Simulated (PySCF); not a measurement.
# Sulfur: the same states on changed settings

Aim: see what changed settings do to total energies and their difference. The change: a valence shell is frozen, unsound on purpose. A sound run of the same states serves as the yardstick.

Program: PySCF 2.14.0. Level of theory: unrestricted determinants in a Gaussian basis, no spin-orbit coupling in the energies. These are calculated values, not measurements, unless marked.

## 1. The system

| Quantity | Value |
| --- | --- |
| Element | sulfur (Z = 16) |
| Basis | Sapporo-DZP-2012 |
| Hamiltonian | the spin-free X2C one-electron Hamiltonian (Gaussian nucleus) |
| State 1 | S: [Ne] 3s2 3p4, high-spin 3P determinant |
| State 2 | S+: [Ne] 3s2 3p3, high-spin 4S determinant |
| Methods | MP2, CCSD(T) |
| Core shells frozen in the correlated runs | valence: [Ne] 3s2 (for S) |

The outer shells:

S [Ne] 3s2 3p4
```
[Ne] core
3s [↑↓]
3p [↑↓][↑ ][↑ ]
```

S+ [Ne] 3s2 3p3
```
[Ne] core
3s [↑↓]
3p [↑ ][↑ ][↑ ]
```

The sound run (Sapporo-DZP-2012, scalar relativity by spin-free X2C-1e, symmetry-adapted start, fine grid, valence correlation) gave:

| species | method | energy (hartree) |
| --- | --- | --- |
| S | UHF | -398.43117 |
| S | TPSS | -399.06602 |
| S | M06-L | -399.03522 |
| S | MP2 (valence) | -398.51969 |
| S | CCSD(T) (valence) | -398.54259 |
| S+ | UHF | -398.09457 |
| S+ | TPSS | -398.68394 |
| S+ | M06-L | -398.66191 |
| S+ | MP2 (valence) | -398.16512 |
| S+ | CCSD(T) (valence) | -398.18679 |

The runs were made by one driver on top of PySCF. The scripts below give each run's settings (the driver also hands on starting orbitals that pick excited configurations), and the logs come from the driver's own runs. The driver starts from symmetry-adapted Hartree-Fock orbitals, holds the occupation by maximum overlap and uses a logarithmic radial grid for functionals, so a plain start would take other cycles.

It was started by

```bash
OMP_NUM_THREADS=1 python atomrun2.py TASK.json OUT
```

The integrals over 27 functions and the set-up took 0.03 s of CPU time.

## 2. Changed run, S, method by method

Level: MP2 (valence).

Contents of input.py:

```python
from pyscf import gto, scf, dft, mp, cc
import basis_set_exchange as bse
mol = gto.M(atom="S 0 0 0", charge=0, spin=2, symmetry="D2h",
            basis=gto.basis.parse(bse.get_basis("Sapporo-DZP-2012", elements=["S"], fmt="nwchem", header=False)),
            nucmod="G")
mf = scf.UHF(mol).sfx2c1e()
mf.irrep_nelec = {'Ag': (3, 3), 'B1u': (2, 1), 'B2u': (2, 2), 'B3u': (2, 1)}
mf.kernel()
mp.UMP2(mf, frozen=6).kernel()
```

No log was kept for this step.

Time after the integrals: 0.01 s (1 thread of Neoverse-V1, shared host).

With 4 electrons correlated, the MP2 correlation energy is -0.04269 hartree (-0.01726 same spin, -0.02543 opposite spin); the SCS form gives -0.03627. Largest pairs of shells: 3p-3p -0.0427.

Level: CCSD(T) (valence).

Changes to input.py:

```diff
@@ -8,2 +8,3 @@
 mf.kernel()
-mp.UMP2(mf, frozen=6).kernel()
+mycc = cc.CCSD(mf, frozen=6).run()
+mycc.ccsd_t()
```

What it wrote:

```text
CC2 = 0
CCSD nocc = (np.int64(3), np.int64(1)), nmo = (21, 21)
frozen orbitals [[0, 1, 2, 3, 4, 5], [0, 1, 2, 3, 4, 5]]
max_cycle = 100
direct = 0
conv_tol = 1e-08
conv_tol_normt = 1e-06
diis_space = 8
diis_start_cycle = 0
Init t2, MP2 energy = -0.0426932128406577
Init E_corr(UCCSD) = -0.0426932128426853
cycle = 1  E_corr(UCCSD) = -0.0515459620397071  dE = -0.0088527492  norm(t1,t2) = 0.0318625
cycle = 2  E_corr(UCCSD) = -0.0533667459341154  dE = -0.00182078389  norm(t1,t2) = 0.00782021
cycle = 3  E_corr(UCCSD) = -0.0539246571229317  dE = -0.000557911189  norm(t1,t2) = 0.00270444
cycle = 4  E_corr(UCCSD) = -0.0539144920953888  dE = 1.01650275e-05  norm(t1,t2) = 0.000830635
cycle = 5  E_corr(UCCSD) = -0.0539177783123423  dE = -3.28621695e-06  norm(t1,t2) = 0.000203626
cycle = 6  E_corr(UCCSD) = -0.0539171549807493  dE = 6.23331593e-07  norm(t1,t2) = 2.06328e-05
cycle = 7  E_corr(UCCSD) = -0.0539174122520256  dE = -2.57271276e-07  norm(t1,t2) = 2.26624e-06
cycle = 8  E_corr(UCCSD) = -0.0539173433955921  dE = 6.88564335e-08  norm(t1,t2) = 4.63324e-07
cycle = 9  E_corr(UCCSD) = -0.0539173461622369  dE = -2.76664486e-09  norm(t1,t2) = 8.73577e-08
UCCSD converged
E(UCCSD) = -398.4850852804708  E_corr = -0.05391734616223692
UCCSD(T) correction = -0.000220555764237981
```

It took 0.14 s on 1 thread of Neoverse-V1, shared host, the integrals not counted.

CCSD correlation -0.05392 hartree, triples -0.00022; total -398.485306. T1 = 0.003, largest double amplitude 0.064.

## 3. Changed run, S+

Level: MP2 (valence).

Contents of input.py:

```python
from pyscf import gto, scf, dft, mp, cc
import basis_set_exchange as bse
mol = gto.M(atom="S 0 0 0", charge=1, spin=3, symmetry="D2h",
            basis=gto.basis.parse(bse.get_basis("Sapporo-DZP-2012", elements=["S"], fmt="nwchem", header=False)),
            nucmod="G")
mf = scf.UHF(mol).sfx2c1e()
mf.irrep_nelec = {'Ag': (3, 3), 'B1u': (2, 1), 'B2u': (2, 1), 'B3u': (2, 1)}
mf.kernel()
mp.UMP2(mf, frozen=6).kernel()
```

This step left no log, only its results.

Time after the integrals: 0.01 s (1 thread of Neoverse-V1, shared host).

With 3 electrons correlated, the MP2 correlation energy is -0.01752 hartree (-0.01752 same spin, 0.00000 opposite spin); the SCS form gives -0.00584. Largest pairs of shells: 3p-3p -0.0175.

Level: CCSD(T) (valence).

Changes to input.py:

```diff
@@ -8,2 +8,3 @@
 mf.kernel()
-mp.UMP2(mf, frozen=6).kernel()
+mycc = cc.CCSD(mf, frozen=6).run()
+mycc.ccsd_t()
```

What it wrote:

```text
CC2 = 0
CCSD nocc = (np.int64(3), np.int64(0)), nmo = (21, 21)
frozen orbitals [[0, 1, 2, 3, 4, 5], [0, 1, 2, 3, 4, 5]]
max_cycle = 100
direct = 0
conv_tol = 1e-08
conv_tol_normt = 1e-06
diis_space = 8
diis_start_cycle = 0
Init t2, MP2 energy = -0.0175237499033584
Init E_corr(UCCSD) = -0.0175237499046162
cycle = 1  E_corr(UCCSD) = -0.0224966999393141  dE = -0.00497295003  norm(t1,t2) = 0.0266094
cycle = 2  E_corr(UCCSD) = -0.023912500730016  dE = -0.00141580079  norm(t1,t2) = 0.00769067
cycle = 3  E_corr(UCCSD) = -0.024479572595933  dE = -0.000567071866  norm(t1,t2) = 0.00223858
cycle = 4  E_corr(UCCSD) = -0.0244779695265247  dE = 1.60306941e-06  norm(t1,t2) = 8.97311e-05
cycle = 5  E_corr(UCCSD) = -0.0244783128456324  dE = -3.43319108e-07  norm(t1,t2) = 2.17828e-06
cycle = 6  E_corr(UCCSD) = -0.0244782431344198  dE = 6.97112126e-08  norm(t1,t2) = 2.44913e-07
cycle = 7  E_corr(UCCSD) = -0.0244782468238652  dE = -3.68944538e-09  norm(t1,t2) = 2.5664e-08
UCCSD converged
E(UCCSD) = -398.1190516568527  E_corr = -0.02447824682386521
UCCSD(T) correction = -9.8328450621279e-06
```

It took 0.07 s on 1 thread of Neoverse-V1, shared host, the integrals not counted.

CCSD correlation -0.02448 hartree, triples -0.00001; total -398.119061. T1 = 0.001, largest double amplitude 0.064.

## 4. What moved

| species | method | converged | energy less sound run (eV) |
| --- | --- | --- | --- |
| S | MP2 (valence) | yes | +1.2469 |
| S | CCSD(T) (valence) | yes | +1.5587 |
| S+ | MP2 (valence) | yes | +1.4428 |
| S+ | CCSD(T) (valence) | yes | +1.8430 |

Ionisation energy of S:

| method | sound run (eV) | changed run (eV) | shift (eV) |
| --- | --- | --- | --- |
| UHF | 9.159 | 9.159 | +0.000 |
| MP2 | 9.648 | 9.844 | +0.196 |
| SCS-MP2 | 9.667 | 9.987 | +0.321 |
| CCSD | 9.668 | 9.960 | +0.293 |
| CCSD(T) | 9.682 | 9.966 | +0.284 |

## 5. Summary of results

```
                                 quantity                      value
                                   change  a valence shell is frozen
                           runs converged                     4 of 4
largest shift of a converged total energy                    1.84 eV
   largest shift of the ionisation energy        +0.321 eV (SCS-MP2)
```

The ionisation energy moves by up to 0.32 eV, at SCS-MP2. Freezing a valence shell removes pair correlation that changes on ionisation. The setting is unsound on purpose, so these numbers are no properties of the atom.
